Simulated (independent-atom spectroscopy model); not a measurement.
**Characterising MnMoN2 on paper**

Ahead of a measurement on MnMoN2, estimate its core-loss edges, its X-ray refractive index, its electron mean free paths and its thin-foil X-ray spectrum.

Program: independent-atom spectroscopy model, version 2. Model: independent atoms, textbook formulas over atomic cross sections; no chemical shifts or fine structure; level and line energies, yields and scattering factors come from tables. All values are calculated, but those marked as tabulated.

## 1. The sample

- formula: MnMoN2
- density: 7.216 g/cm³ (from a DFT-relaxed cell)
- molar mass: 178.90 g/mol
- atoms per volume: 97.2 per nm³

```csv
element,atoms (%),mass (%)
Mn,25.0,30.7
Mo,25.0,53.6
N,50.0,15.7
```

## 2. Core-loss edges

Model: core-loss signal of a thin specimen = atoms x partial cross section (first Born, Dirac-Hartree-Slater continuum), each subshell from its own tabulated edge; single scattering, no white lines; K, p, d and f edges from 35 to 3200 eV, the lower partner alone where a pair is split widely.

Input values:

```json
{
  "elements": ["Mn", "Mo", "N"],
  "counts": [1, 1, 2],
  "density": 7.216,
  "beam_energy": 100,
  "collection_angle": 50,
  "window": 50
}
```

Units: density in g/cm³, beam_energy in keV, collection_angle in mrad, window in eV.

Result record (digits trimmed):

```text
{
  "status": "converged",
  "edge_element": ["Mo", "Mn", "Mo", "Mo", "N", "Mn", "Mo"],
  "edge_name": ["N23", "M23", "M45", "M3", "K", "L23", "L3"],
  "edge_energy [eV]": [35.5, 47.2, 227.9, 394.0, 401.6, 638.7, 2520.0],
  "edge_cross_section [b]": [198480.0, 53123.0, 16775.0, 2236.9, 2951.6, 3445.6, 82.337],
  "edge_signal [% of strongest]": [100.0, 26.765, 8.4518, 1.127, 2.9742, 1.736, 0.041484]
}
```

Spectrum (EELS); heights are relative areas.

```
Mo N23 35.50       100 ################################
Mn M23 47.20      26.8 ###########################
Mo M45 227.9      8.45 #######################
 Mo M3 394.0      1.13 ###############
   N K 401.6      2.97 ###################
Mn L23 638.7      1.74 #################
  Mo L3 2520    0.0415 ###
```
(bars on a logarithmic scale, % of the strongest)

## 3. Optical constants in the X-ray range

Model: refractive index n = 1 - delta + i beta from Henke atomic scattering factors, independent atoms (rough under about 100 eV); 1/e length of the intensity, critical angle sqrt(2 delta) where beta is under 0.3 delta.

Input values:

```json
{
  "elements": ["Mn", "Mo", "N"],
  "counts": [1, 1, 2],
  "density": 7.216,
  "photon_energy": [91.84, 377.0, 612.0, 2760.0, 2984.3, 6403.8, 6930.3, 8047.8, 9251.7, 19400.0]
}
```

Units: density in g/cm³, photon_energy in eV.

Result record (digits trimmed):

```text
{
  "status": "converged",
  "delta": [0.07064, 0.0039438, 0.0022032, 0.00015677, 0.00014028, 3.1713e-05, 2.7583e-05, 2.0813e-05, 1.5813e-05, 3.4878e-06],
  "beta": [0.018413, 0.0028241, 0.001208, 3.5139e-05, 2.9908e-05, 1.892e-06, 2.4989e-06, 1.4516e-06, 8.6895e-07, 5.2831e-08],
  "attenuation_length [um]": [0.058346, 0.092668, 0.13346, 1.0173, 1.1054, 8.1432, 5.6972, 8.4459, 12.273, 96.265],
  "critical_angle [deg]": [21.536, "-", "-", 1.0145, 0.95969, 0.4563, 0.42556, 0.36967, 0.32221, 0.15133],
  "electron_density [1/A^3]": 1.9674
}
```

The same by photon energy:

```csv
energy (eV),λ (nm),δ,β,β/δ,1/e length (μm)
91.840,13.50,0.0706,0.0184,0.26,0.0583
377.00,3.289,0.00394,0.00282,0.72,0.0927
612.00,2.026,0.00220,0.00121,0.55,0.133
2760.0,0.4492,1.57e-04,3.51e-05,0.22,1.02
2984.3,0.4155,1.40e-04,2.99e-05,0.21,1.11
6403.8,0.1936,3.17e-05,1.89e-06,0.060,8.14
6930.3,0.1789,2.76e-05,2.50e-06,0.091,5.70
8047.8,0.1541,2.08e-05,1.45e-06,0.070,8.45
9251.7,0.1340,1.58e-05,8.69e-07,0.055,12.3
19400,0.06391,3.49e-06,5.28e-08,0.015,96.3
```

## 4. How far electrons travel

Model: electron mean free paths: inelastic by TPP-2M with the stated gap parameter, elastic and transport from Dirac partial-wave cross sections of free atoms, attenuation length as the inelastic path times 1 - 0.738 albedo.

Input values:

```json
{
  "elements": ["Mn", "Mo", "N"],
  "counts": [1, 1, 2],
  "density": 7.216,
  "electron_energy": [122.0, 200.0, 500.0, 1200.0, 3000.0, 5000.0, 6510.0, 8000.0],
  "valence_electrons": 23,
  "tpp_gap_parameter": 0.0
}
```

Units: density in g/cm³, electron_energy in eV, tpp_gap_parameter in eV.

Result record (digits trimmed):

```text
{
  "status": "converged",
  "inelastic [nm]": [0.49263, 0.60034, 1.0389, 1.9591, 4.0302, 6.1223, 7.6242, 9.0618],
  "elastic [nm]": [0.22774, 0.29824, 0.50213, 0.83687, 1.4934, 2.1116, 2.5521, 2.9577],
  "transport [nm]": [0.59577, 0.85173, 2.0685, 6.1109, 22.09, 47.662, 72.141, 99.686],
  "albedo": [0.45262, 0.41343, 0.33432, 0.24276, 0.15429, 0.11383, 0.095583, 0.083329],
  "attenuation_length [nm]": [0.32807, 0.41716, 0.78254, 1.6081, 3.5713, 5.608, 7.0864, 8.5046],
  "plasmon_energy [eV]": 27.739
}
```

```csv
energy (eV),inelastic (nm),elastic (nm),transport (nm),3 × attenuation length (nm)
122.0,0.493,0.228,0.596,0.984
200.0,0.600,0.298,0.852,1.25
500.0,1.04,0.502,2.07,2.35
1200,1.96,0.837,6.11,4.82
3000,4.03,1.49,22.1,10.7
5000,6.12,2.11,47.7,16.8
6510,7.62,2.55,72.1,21.3
8000,9.06,2.96,99.7,25.5
```

## 5. Thin-foil X-ray spectrum

Model: thin-foil X-ray emission: photons = atoms x relativistic binary-encounter-Bethe cross section (averaged denominator) with Coster-Kronig feeding x tabulated yield and branching; no absorption or detector response; main K, L (from Ca) and M (from Gd) lines over 0.5 percent, close pairs merged.

Input values:

```json
{
  "elements": ["Mn", "Mo", "N"],
  "counts": [1, 1, 2],
  "density": 7.216,
  "beam_energy": 200.0,
  "range_end": 20
}
```

Units: density in g/cm³, beam_energy in keV, range_end in keV.

Result record (digits trimmed):

```text
{
  "status": "converged",
  "line_element": ["N", "Mn", "Mn", "Mn", "Mn", "Mn", "Mo", "Mo", "Mo", "Mo", "Mo", "Mo", "Mo", "Mo", "Mo", "Mn", "Mn", "Mo", "Mo", "Mo", "Mo"],
  "line_name": ["Ka1+2", "Ll", "Ln", "La1+2", "Lb1", "Lb3+4", "Ll", "Ln", "La1+2", "Lb1", "Lb6", "Lb3+4", "Lb2+15", "Lg1", "Lg2+3", "Ka1+2", "Kb1+3", "Ka2", "Ka1", "Kb1+3", "Kb2"],
  "line_energy [keV]": [0.3924, 0.5564, 0.5675, 0.637, 0.6481, 0.7204, 2.0156, 2.1205, 2.2929, 2.3948, 2.4584, 2.4668, 2.5184, 2.6233, 2.8307, 5.895, 6.4904, 17.374, 17.479, 19.601, 19.965],
  "line_intensity [% of strongest]": [81.525, 7.9481, 2.3158, 59.496, 18.402, 3.6269, 3.8017, 1.1387, 100.0, 35.982, 0.65172, 7.9675, 3.3841, 1.2385, 1.2493, 94.209, 12.614, 15.123, 28.841, 7.3933, 1.115]
}
```

Spectrum (EDX), without widths or background.

```
 N Kα1+2 0.3924      81.5 ##########################
   Mn Lℓ 0.5564      7.95 ###
   Mn Lη 0.5675      2.32 #
Mn Lα1+2 0.6370      59.5 ###################
  Mn Lβ1 0.6481      18.4 ######
Mn Lβ3+4 0.7204      3.63 #
    Mo Lℓ 2.016      3.80 #
    Mo Lη 2.120      1.14 
 Mo Lα1+2 2.293       100 ################################
   Mo Lβ1 2.395      36.0 ############
   Mo Lβ6 2.458     0.652 
 Mo Lβ3+4 2.467      7.97 ###
Mo Lβ2+15 2.518      3.38 #
   Mo Lγ1 2.623      1.24 
 Mo Lγ2+3 2.831      1.25 
 Mn Kα1+2 5.895      94.2 ##############################
 Mn Kβ1+3 6.490      12.6 ####
   Mo Kα2 17.37      15.1 #####
   Mo Kα1 17.48      28.8 #########
 Mo Kβ1+3 19.60      7.39 ##
   Mo Kβ2 19.96      1.12
```
(% of the strongest)

## 6. What came out

| quantity | value |
| --- | --- |
| strongest loss edge | Mo N23, 35.50 eV |
| δ, β at 19400 eV | 3.49e-06, 5.28e-08 |
| 1/e length at 19400 eV | 96.3 μm |
| critical angle there | 0.151° |
| inelastic path at 1200 eV | 1.96 nm |
| attenuation length there | 1.61 nm |
| free-electron plasmon energy | 27.7 eV |
| strongest thin-foil line | Mo Lα1+2, 2.293 keV |

In words: The strongest feature of the loss spectrum is Mo N23 at 35.50 eV. With 25 % of the atoms, Mo carries 78 % of the listed signal. Mo N23 and Mn M23 lie only 12 eV apart and may overlap. An edge falls between 6404 and 6930 eV, where β grows with energy instead of falling. Three attenuation lengths at 1200 eV make 4.8 nm, the depth that gives 95 % of the signal at normal exit. Above that the inelastic path grows about as energy to the power 0.81. With the gap parameter at zero the paths are too short if the compound is an insulator. The strongest feature of the thin-foil spectrum is Mo Lα1+2 at 2.293 keV. With 25 % of the atoms, Mo carries 43 % of the listed signal. Mn Kα1+2 follows closely at 94 %. These are estimates from free-atom data; close to edges a real sample differs.
